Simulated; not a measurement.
**BaSn: biaxial strain in the a-b plane**

A series on BaSn: biaxial strain in the a-b plane, -1 to +1 %; the length and tilt of c and the atoms relax. Wanted: energy, stress and any gap along the series.

Program: an electronic-structure code. Level of theory: DFT PBEsol, scalar-relativistic, plane waves, PAW. These are calculated values, not measurements.

### 1 The starting structure

Symmetry: Cmcm, No. 63, orthorhombic system. Conventional cell: a = 5.310 Å, b = 12.485 Å, c = 4.650 Å, α = 90.00°, β = 90.00°, γ = 90.00°. Around Ba (site symmetry m2m) lie 7 Sn at 3.60 to 3.71 Å and 2 Ba at 4.03 Å. Sn (site symmetry m2m) is surrounded by 2 Sn at 2.99 Å and 7 Ba at 3.60 to 3.71 Å.

Structure file:

```
Ba Sn
1.0
     2.65500   -6.24250    0.00000
     2.65500    6.24250    0.00000
     0.00000    0.00000    4.65000
Ba Sn
2 2
Direct
  0.86800 0.13200 0.75000
  0.13200 0.86800 0.25000
  0.57500 0.42500 0.75000
  0.42500 0.57500 0.25000
```

The structure comes from the Crystallography Open Database.

### 2 A first look at the start

input.yaml

```yaml
crystal:
  lattice:
    - [2.655, -6.2425, 0.0]
    - [2.655, 6.2425, 0.0]
    - [0.0, 0.0, 4.65]
  atoms:
    - { symbol: Ba, position: [0.868, 0.132, 0.75] }
    - { symbol: Ba, position: [0.132, 0.868, 0.25] }
    - { symbol: Sn, position: [0.575, 0.425, 0.75] }
    - { symbol: Sn, position: [0.425, 0.575, 0.25] }
basis:
  ecutwfc: 420
kpoints:
  mp_grid: { grid: [4, 4, 4] }
hamiltonian:
  xc: pbesol
scf:
  occupations: { method: gaussian, width: 0.1 }
output:
  forces: true
  stress: true
  eigenvalues: true
```

Started as:

```
$ dft run input.yaml --threads 1 --pin off --max-ram 2560MiB --backend cpu --events-out ev --progress --plain --runs-dir out
```

The program printed, shortened:

```text
[...]
SCF converged after 7 iterations
Free energy (F): -23627.737946 eV
[...]
E sigma→0 (E₀):  -23627.736741 eV
Entropy (-TS):   -0.002409 eV (-0.602 meV/atom)
Fermi energy:    8.497371 eV
[...]
--- Forces (eV/Å), atoms counted from 1 ---
  atom   1  Ba     0.00000000     0.03099427     0.00000000
  atom   2  Ba     0.00000000    -0.03099427     0.00000000
  atom   3  Sn     0.00000000     0.19247745     0.00000000
  atom   4  Sn     0.00000000    -0.19247745     0.00000000
[...]
--- Stress (GPa, compression-positive) ---
       -0.328929       0.000000       0.000000
        0.000000      -0.806851       0.000000
        0.000000       0.000000       0.080686
  P = ⅓ Tr σ = -0.3517 GPa (-3.517 kbar)
--- Band table (eV; the first three rows and the last of 21) ---
[...]
```

Wall time 7.2 s (1 thread of Arm Neoverse V1, shared host); peak memory 0.42 GiB.

From the probe: pressure -0.4 GPa, largest force 0.19 eV/Å, gap on this mesh 0.12 eV. By this gap the next run takes a mesh of 8×8×8 and a smearing of 0.01 eV.

### 3 Relaxing cell and atoms

Changes to input.yaml since step 2:

```diff
@@ -13,3 +13,3 @@
 kpoints:
-  mp_grid: { grid: [4, 4, 4] }
+  mp_grid: { grid: [8, 8, 8] }
 hamiltonian:
@@ -17,3 +17,3 @@
 scf:
-  occupations: { method: gaussian, width: 0.1 }
+  occupations: { method: gaussian, width: 0.01 }
 output:
@@ -22 +22,6 @@
   eigenvalues: true
+relax:
+  adjacent_minimum: "off"
+  f_tol: 0.005
+  max_steps: 80
+  cell: { stress_tol: 0.05 }
```

Started as:

```
$ dft run input.yaml --threads 1 --pin off --max-ram 2560MiB --backend cpu --events-out ev --progress --plain --runs-dir out
```

The program printed:

```text
Warning: RAYON_NUM_THREADS=1 ignored (pool sized by the plan → 1); use --threads N
Engine: dft, aarch64-unknown-linux-gnu
Pseudopotentials: kind: paw
Pseudopotential: Ba, paw, valence charge 10, recommended cutoff 420 eV (normal), Ba.paw
Pseudopotential: Sn, paw, valence charge 14, recommended cutoff 420 eV (normal), Sn.paw
Functional definition: PBEsol
  exchange = pbesol_x
  correlation = pbesol_c
Crystal: 4 atoms, lattice volume = 154.137 Å³
Basis set: ecut = 420 eV, 3019 PW (Γ), exchange–correlation on 96×96×64 points (8 copies of the dense FFT grid, shifted against one another)
Bands: 29, of which v1, the nominal top of the filled ones, is band 24 counted from 1 (23 counted from 0)
Symmetry: 8 space group operations
Space group: Cmcm (ITA 63), of the structure as read, at distance tolerance 5.4e-5 Å
k-points: 105 of 512
Non-local potential: Ba, projectors of the file, l = 0: 3, l = 1: 2, l = 2: 2, l = 3: 2
Non-local potential: Sn, projectors of the file, l = 0: 2, l = 1: 2, l = 2: 2, l = 3: 2
PAW form: soft (Blöchl's): semilocal exchange-correlation on the pseudo side does not see the compensation charge
PAW frozen core: Ba, regenerated for the run's functional, and the local potential with it (the file was generated under x = pbe(κ = 0.804, μ = 0.2195149727645171), c = pbe(β = 0.06672455060314922))
PAW frozen core: Sn, regenerated for the run's functional, and the local potential with it (the file was generated under x = pbe(κ = 0.804, μ = 0.2195149727645171), c = pbe(β = 0.06672455060314922))
PAW one-centre angular grid: Ba, 194 points (default); XC on 64 Gauss nodes
PAW one-centre angular grid: Sn, 590 points (default); XC on 64 Gauss nodes
Initial density: superposition of atomic densities (neutral atoms: chi_scale 0, normalization atom), corrected by the library's trained network
Initial wavefunctions: pseudopotential atomic-orbital guess
Functional: x = pbesol(κ = 0.804, μ = 0.12345679012345678), c = pbesol(β = 0.046)
SCF iter   1: F=—  HF=-23627.765896 eV  |F-HF|=—  |Δ(HF+E_count)|=         —  Δρ=2.20e-3  dr2=1.02e-2  ethr=1.77e-3  ⟨swp⟩=9.9  Hψ=17420  notcnv=0
preconditioner: auto → Kerker (q_TF=auto, 2.246 Å⁻¹)  [metal: Δε(μ)=0.006 eV  Ē_g=9.980 eV  σ=0.010 eV  W_gap=0.35  n_scr=26 (ndim 8)  ℏωp=14.7 eV  f_vac=0.000  D(μ)=2.77/eV (n_scr^D=12)]
SCF iter   2: F=—  HF=-23627.761543 eV  |F-HF|=—  |Δ(HF+E_count)|=   4.35e-3  Δρ=1.33e-3  dr2=4.47e-3  ethr=2.13e-5  ⟨swp⟩=3.0  Hψ=5800  notcnv=0  defer=101
SCF iter   3: F=—  HF=-23627.760825 eV  |F-HF|=—  |Δ(HF+E_count)|=   7.18e-4  Δρ=4.13e-4  dr2=2.14e-4  ethr=9.31e-6  ⟨swp⟩=3.2  Hψ=6123  notcnv=0  defer=101
SCF iter   4: F=—  HF=-23627.760802 eV  |F-HF|=—  |Δ(HF+E_count)|=   2.36e-5  Δρ=3.18e-4  dr2=1.84e-4  ethr=4.45e-7  ⟨swp⟩=2.0  Hψ=5670  notcnv=0  defer=101
SCF iter   5: F=—  HF=-23627.760725 eV  |F-HF|=—  |Δ(HF+E_count)|=   7.72e-5  Δρ=1.04e-4  dr2=2.02e-5  ethr=3.84e-7  ⟨swp⟩=2.0  Hψ=5251  notcnv=0  defer=101
SCF iter   6: F=—  HF=-23627.760720 eV  |F-HF|=—  |Δ(HF+E_count)|=   4.39e-6  Δρ=1.50e-5  dr2=6.18e-7  ethr=4.20e-8  ⟨swp⟩=2.0  Hψ=5254  notcnv=0  defer=101
SCF iter   7: F=-23627.760720 eV  HF=-23627.760720 eV  |F-HF|=2.02e-8  |Δ(HF+E_count)|=   4.35e-8  Δρ=4.65e-6  dr2=7.83e-8  ethr=2.08e-10  ⟨swp⟩=10.3  Hψ=16490  notcnv=0
SCF 1 converged in 7 iterations: F = -23627.760720 eV  dr2 = 7.83e-8
relax step   1: F+E_penalty+E_count = -23627.76072015 eV  Δ(F+E_penalty+E_count) = +0.000e0 eV  max|allowed force component| = 1.363e-1 eV/Å  Δτ_max = 0.0000 Å  P = -0.335 GPa  Ω = 154.137 Å³  (7 SCF iters, dr2 threshold 1.00e-7 eV, accepted)
Crystal: 4 atoms, lattice volume = 152.434 Å³
Basis set: ecut = 420 eV, 2987 PW (Γ), exchange–correlation on 96×96×64 points (8 copies of the dense FFT grid, shifted against one another)
Initial density: handed on by an earlier stage of this run
Initial wavefunctions: those handed on with the density
iter 1 solved again at ethr=6.02e-5 eV; its pass at ethr=3.10e-3 eV (dr2=2.89e-2 eV) is discarded
SCF iter   1: F=—  HF=-23627.777240 eV  |F-HF|=—  |Δ(HF+E_count)|=         —  Δρ=2.15e-3  dr2=2.96e-2  ethr=6.02e-5  ⟨swp⟩=2.6  Hψ=18868  notcnv=0
preconditioner: auto → Resta (q_TF=auto, 2.250 Å⁻¹)  ε∞=3.2  [insulator: Δε(μ)=0.037 eV  Ē_g=9.987 eV  σ=0.010 eV  W_gap=0.75  n_scr=26 (ndim 8)  ℏωp=14.7 eV  f_vac=0.000  D(μ)=0.72/eV (n_scr^D=0)  ε∞_Penn≈3.2]
SCF iter   2: F=—  HF=-23627.770149 eV  |F-HF|=—  |Δ(HF+E_count)|=   7.09e-3  Δρ=8.25e-4  dr2=1.74e-3  ethr=6.02e-5  ⟨swp⟩=4.1  Hψ=6396  notcnv=0
SCF iter   3: F=—  HF=-23627.769785 eV  |F-HF|=—  |Δ(HF+E_count)|=   3.64e-4  Δρ=2.90e-4  dr2=7.80e-5  ethr=3.62e-6  ⟨swp⟩=3.5  Hψ=5523  notcnv=0  defer=1
SCF iter   4: F=—  HF=-23627.769804 eV  |F-HF|=—  |Δ(HF+E_count)|=   1.84e-5  Δρ=5.38e-5  dr2=5.17e-6  ethr=1.63e-7  ⟨swp⟩=2.5  Hψ=4497  notcnv=0
SCF iter   5: F=—  HF=-23627.769806 eV  |F-HF|=—  |Δ(HF+E_count)|=   2.37e-6  Δρ=1.21e-5  dr2=4.59e-7  ethr=8.33e-10  ⟨swp⟩=8.1  Hψ=17044  notcnv=0
SCF iter   6: F=-23627.769806 eV  HF=-23627.769806 eV  |F-HF|=2.22e-8  |Δ(HF+E_count)|=   1.53e-7  Δρ=4.31e-6  dr2=4.08e-8  ethr=8.33e-10  ⟨swp⟩=5.5  Hψ=12342  notcnv=0
SCF 2 converged in 6 iterations: F = -23627.769806 eV  dr2 = 4.08e-8
relax step   2: F+E_penalty+E_count = -23627.76980611 eV  Δ(F+E_penalty+E_count) = -9.086e-3 eV  max|allowed force component| = 6.531e-2 eV/Å  Δτ_max = 0.0418 Å  P = +0.024 GPa  Ω = 152.434 Å³  energy of the carried Pulay correction = +1.026e-4 eV  (6 SCF iters, dr2 threshold 4.00e-7 eV, accepted)
Crystal: 4 atoms, lattice volume = 152.273 Å³
iter 1 solved again at ethr=3.46e-7 eV; its pass at ethr=3.10e-3 eV (dr2=1.66e-4 eV) is discarded
SCF iter   1: F=—  HF=-23627.770791 eV  |F-HF|=—  |Δ(HF+E_count)|=         —  Δρ=3.12e-4  dr2=1.84e-4  ethr=3.46e-7  ⟨swp⟩=3.0  Hψ=18962  notcnv=0
preconditioner: auto → Resta (q_TF=auto, 2.251 Å⁻¹)  ε∞=3.2  [insulator: Δε(μ)=0.038 eV  Ē_g=9.992 eV  σ=0.010 eV  W_gap=0.75  n_scr=26 (ndim 8)  ℏωp=14.7 eV  f_vac=0.000  D(μ)=0.73/eV (n_scr^D=0)  ε∞_Penn≈3.2]
SCF iter   2: F=—  HF=-23627.770748 eV  |F-HF|=—  |Δ(HF+E_count)|=   4.30e-5  Δρ=1.60e-4  dr2=3.77e-5  ethr=3.46e-7  ⟨swp⟩=2.6  Hψ=4715  notcnv=0
SCF iter   3: F=—  HF=-23627.770739 eV  |F-HF|=—  |Δ(HF+E_count)|=   9.55e-6  Δρ=2.49e-5  dr2=9.71e-7  ethr=7.85e-8  ⟨swp⟩=3.0  Hψ=5394  notcnv=0
SCF iter   4: F=-23627.770739 eV  HF=-23627.770739 eV  |F-HF|=1.02e-8  |Δ(HF+E_count)|=   6.27e-8  Δρ=5.91e-6  dr2=7.38e-8  ethr=5.55e-10  ⟨swp⟩=7.3  Hψ=16928  notcnv=0
SCF 3 converged in 4 iterations: F = -23627.770739 eV  dr2 = 7.38e-8
relax step   3: F+E_penalty+E_count = -23627.77073888 eV  Δ(F+E_penalty+E_count) = -9.328e-4 eV  max|allowed force component| = 4.314e-3 eV/Å  Δτ_max = 0.0070 Å  P = +0.021 GPa  Ω = 152.273 Å³  energy of the carried Pulay correction = +1.123e-4 eV  (4 SCF iters, dr2 threshold 2.67e-7 eV, accepted)
Crystal: 4 atoms, lattice volume = 152.348 Å³
iter 1 solved again at ethr=2.15e-8 eV; its pass at ethr=3.10e-3 eV (dr2=1.03e-5 eV) is discarded
SCF iter   1: F=—  HF=-23627.770800 eV  |F-HF|=—  |Δ(HF+E_count)|=         —  Δρ=6.97e-5  dr2=1.18e-5  ethr=2.15e-8  ⟨swp⟩=3.0  Hψ=18660  notcnv=0
preconditioner: auto → Resta (q_TF=auto, 2.251 Å⁻¹)  ε∞=3.2  [insulator: Δε(μ)=0.033 eV  Ē_g=9.992 eV  σ=0.010 eV  W_gap=0.75  n_scr=26 (ndim 8)  ℏωp=14.7 eV  f_vac=0.000  D(μ)=0.70/eV (n_scr^D=0)  ε∞_Penn≈3.2]
SCF iter   2: F=—  HF=-23627.770801 eV  |F-HF|=—  |Δ(HF+E_count)|=   1.01e-6  Δρ=3.58e-5  dr2=2.34e-6  ethr=2.15e-8  ⟨swp⟩=2.9  Hψ=5314  notcnv=0
SCF iter   3: F=—  HF=-23627.770801 eV  |F-HF|=—  |Δ(HF+E_count)|=   2.24e-7  Δρ=9.62e-6  dr2=1.69e-7  ethr=4.88e-9  ⟨swp⟩=2.4  Hψ=4491  notcnv=0
SCF iter   4: F=-23627.770801 eV  HF=-23627.770801 eV  |F-HF|=1.79e-9  |Δ(HF+E_count)|=   1.68e-8  Δρ=1.63e-6  dr2=5.69e-9  ethr=3.39e-11  ⟨swp⟩=3.9  Hψ=14451  notcnv=0
SCF 4 converged in 4 iterations: F = -23627.770801 eV  dr2 = 5.69e-9
relax step   4: F+E_penalty+E_count = -23627.77080123 eV  Δ(F+E_penalty+E_count) = -6.236e-5 eV  max|allowed force component| = 4.778e-3 eV/Å  Δτ_max = 0.0007 Å  P = +0.006 GPa  Ω = 152.348 Å³  energy of the carried Pulay correction = +1.078e-4 eV  (4 SCF iters, dr2 threshold 1.63e-8 eV, accepted)
Initial wavefunctions: pseudopotential atomic-orbital guess (no wavefunctions were taken with the density)
iter 1 solved again at ethr=3.95e-7 eV; its pass at ethr=3.10e-3 eV (dr2=1.90e-4 eV) is discarded
SCF iter   1: F=—  HF=-23627.770692 eV  |F-HF|=—  |Δ(HF+E_count)|=         —  Δρ=6.95e-6  dr2=1.67e-8  ethr=3.95e-7  ⟨swp⟩=3.5  Hψ=25453  notcnv=0
eigensolver tolerance schedule: the retry pair's looser diagonalisation over-reported the residual by 11347.64 of it (diagonalisation noise at an unbounded share of the residual, at the tolerance the schedule requests for it); recorded, not acted on — ethr = c·dr2/N_el stays at c = 1.0e-1
SCF iter   2: F=—  HF=-23627.770696 eV  |F-HF|=—  |Δ(HF+E_count)|=   3.61e-6  Δρ=4.02e-6  dr2=6.31e-9  ethr=3.48e-11  ⟨swp⟩=3.6  Hψ=8165  notcnv=0
SCF iter   3: F=—  HF=-23627.770696 eV  |F-HF|=—  |Δ(HF+E_count)|=   2.75e-9  Δρ=1.24e-6  dr2=2.21e-9  ethr=1.31e-11  ⟨swp⟩=2.0  Hψ=5355  notcnv=0
SCF iter   4: F=—  HF=-23627.770696 eV  |F-HF|=—  |Δ(HF+E_count)|=  3.60e-10  Δρ=5.56e-7  dr2=4.30e-10  ethr=4.61e-12  ⟨swp⟩=3.0  Hψ=5021  notcnv=0
SCF iter   5: F=-23627.770696 eV  HF=-23627.770696 eV  |F-HF|=1.46e-11  |Δ(HF+E_count)|=  1.46e-10  Δρ=1.09e-7  dr2=1.87e-11  ethr=1.00e-12  ⟨swp⟩=4.1  Hψ=14913  notcnv=0
SCF 5 converged in 5 iterations: F = -23627.770696 eV  dr2 = 1.87e-11
relax step   5: F+E_penalty+E_count = -23627.77069571 eV  Δ(F+E_penalty+E_count) = +1.055e-4 eV  max|allowed force component| = 4.757e-3 eV/Å  Δτ_max = 0.0000 Å  P = +0.006 GPa  Ω = 152.348 Å³  stress off target by 2.20e-2 GPa  SCF on the basis re-selected at this cell (its energy is not comparable with the rows above)  (5 SCF iters)
basis re-selected at this cell: Δ(F+E_penalty+E_count) = +1.055e-4 eV, ΔP = +0.000 GPa vs the last step (what re-selecting the basis moved, of the pressure what is left beyond the Pulay correction that the steps carried, after the strain that the cell walked since its last selection, with what the two solves' SCF thresholds leave and, on support functions, any second-order correction that the steps lacked; it is no measure of the basis error at this ecutwfc). This SCF's stress stands 2.20e-2 GPa from its target on what of the cell is left free (relax.cell.stress_tol is 5.00e-2 GPa) and its largest allowed force component is 4.76e-3 eV/Å (relax.f_tol is 5.00e-3 eV/Å): within both
SCF converged after 5 iterations
Free energy (F): -23627.770696 eV
Harris-Foulkes:  -23627.770696 eV  (|F-HF|=1.46e-11)
Internal energy: -23627.770661 eV  (E = F + TS)
E sigma→0 (E₀):  -23627.770678 eV
Entropy (-TS):   -0.000035 eV (-0.009 meV/atom)
Fermi energy:    8.671294 eV
--- Per-component energies (eV) ---
  E_band       = -315.743927
  E_kinetic    = 713.907212
  E_local      = -3071.949414  (includes V_loc(G=0)·N_el)
  E_nonlocal   = 55.881433
  E_hartree    = 1619.486878
  E_xc         = -1092.287892
  E_vxc        = -465.466689  (∫ρ·V_xc dr)
  E_paw        = -18413.267468  (= ΣΔE_a)
  E_vpaw       = -787.090407  (= ΣTr[D̂ρ^β])
  E_aug_tail   = -0.000005  (compensation charges beyond the density's cutoff)
  E_ewald      = -3440.413950
  E_core_change = 0.872546  (= ΣΔE_core)
  E_smearing   = -0.000035  (= −TS)
  E_closure    = 0.000000  (closes the sum)
  Σ components = -23627.770696   (vs F -23627.770696, Δ=0.00e0)
--- Forces (eV/Å), atoms counted from 1 ---
  atom   1  Ba    -0.00000000    -0.00165136    -0.00000000
  atom   2  Ba     0.00000000     0.00165136     0.00000000
  atom   3  Sn     0.00000000     0.00475729     0.00000000
  atom   4  Sn    -0.00000000    -0.00475729    -0.00000000
  max |Σ_I F_I| component: 8.67e-19 eV/Å
--- Stress (GPa, compression-positive) ---
       -0.001852      -0.000000       0.000000
       -0.000000       0.021956       0.000000
        0.000000       0.000000      -0.002338
  P = ⅓ Tr σ = 0.0059 GPa (0.059 kbar)
--- Band table (eV; the first three rows and the last of 105) ---
  k-point 0: bands = ["-19.5680", "-19.5024", "-12.4448", "-12.3417", "-12.2651", "-12.2618", "-12.2032", "-12.1721", "-12.1609", "-12.1498", "-12.1130", "-12.1028", "-5.0893", "-4.7992", "-4.7695", "-4.7679", "-4.5711", "-4.5434", "-0.0689", "3.2411", "7.0997", "7.2387", "7.5874", "8.3317", "9.4423", "9.8061", "10.4851", "10.6009", "11.3435"]
  k-point 1: bands = ["-19.5641", "-19.5035", "-12.4412", "-12.3311", "-12.2737", "-12.2619", "-12.2092", "-12.1761", "-12.1572", "-12.1484", "-12.1130", "-12.1037", "-5.0688", "-4.7970", "-4.7918", "-4.7624", "-4.5889", "-4.5867", "0.0582", "3.2175", "6.8048", "7.2019", "7.2117", "8.9868", "9.0140", "9.6817", "10.2725", "10.5018", "11.1635"]
  k-point 2: bands = ["-19.5536", "-19.5072", "-12.4285", "-12.3036", "-12.2980", "-12.2611", "-12.2224", "-12.1870", "-12.1505", "-12.1453", "-12.1135", "-12.1061", "-5.0128", "-4.8590", "-4.7730", "-4.7499", "-4.6959", "-4.6327", "0.4227", "3.0114", "6.1049", "7.1368", "7.4369", "8.2948", "8.8618", "9.4134", "10.2762", "10.4571", "11.7827"]
  k-point 104: bands = ["-19.5253", "-19.5253", "-12.3712", "-12.3712", "-12.2487", "-12.2487", "-12.2339", "-12.2339", "-12.1426", "-12.1426", "-12.1124", "-12.1124", "-5.1156", "-5.1156", "-4.7427", "-4.7427", "-4.5882", "-4.5882", "1.8533", "1.8533", "5.9963", "5.9963", "7.6543", "7.6543", "9.3923", "9.3923", "10.6557", "10.6557", "10.6606"]
--- Relaxed structure (4 steps of the walk, 4 accepted, 1 SCFs on fresh bases) ---
  F+E_penalty+E_count = -23627.77069571 eV   max|allowed force component| = 4.757e-3 eV/Å   (the final SCF, on the basis selected at the relaxed cell)
  cell:  # Å, volume = 152.3482 Å³
    - [2.6348121836385805, -6.24581818192545, 0.0]
    - [2.6348121836385805, 6.24581818192545, 0.0]
    - [0.0, 0.0, 4.628798463710379]
  atoms:
    - { symbol: Ba, position: [0.8643994630699103, 0.1356005369300895, 0.7500000000000001] }
    - { symbol: Ba, position: [0.1356005369300895, 0.8643994630699103, 0.25] }
    - { symbol: Sn, position: [0.5732600844106043, 0.4267399155893955, 0.7500000000000001] }
    - { symbol: Sn, position: [0.4267399155893955, 0.5732600844106043, 0.25] }
```

Run time: 2.8 min. Hardware: 1 thread of Arm Neoverse V1, shared host; peak memory 0.66 GiB.

The steps of the relaxation:

```
step  energy from step 1 (eV/cell)  largest force component (eV/Å)  pressure (GPa)  volume (Å³)
   1                        0.0000                          0.1363           -0.33       154.14
   2                       -0.0091                          0.0653            0.02       152.43
   3                       -0.0100                          0.0043            0.02       152.27
   4                       -0.0101                          0.0048            0.01       152.35
   5                       -0.0100                          0.0048            0.01       152.35
```

Step 1 is the start. Step 5 repeats the geometry before it on a plane-wave basis chosen anew for that cell, so its energy need not be comparable with the rows above.

Lengths and angles in the start's conventional setting:

|  | before | after | change |
| --- | --- | --- | --- |
| a (Å) | 5.310 | 5.270 | -0.8 % |
| b (Å) | 12.485 | 12.492 | +0.1 % |
| c (Å) | 4.650 | 4.629 | -0.5 % |
| volume (Å³/atom) | 38.53 | 38.09 | -1.2 % |
| shortest distance (Å) | 2.985 | 2.951 | -1.2 % |
| space group (0.01 Å) | Cmcm | Cmcm | same |

The run keeps the 8 symmetry operations of the start, so it could not have lowered the symmetry.

[end of part 1 of 2]
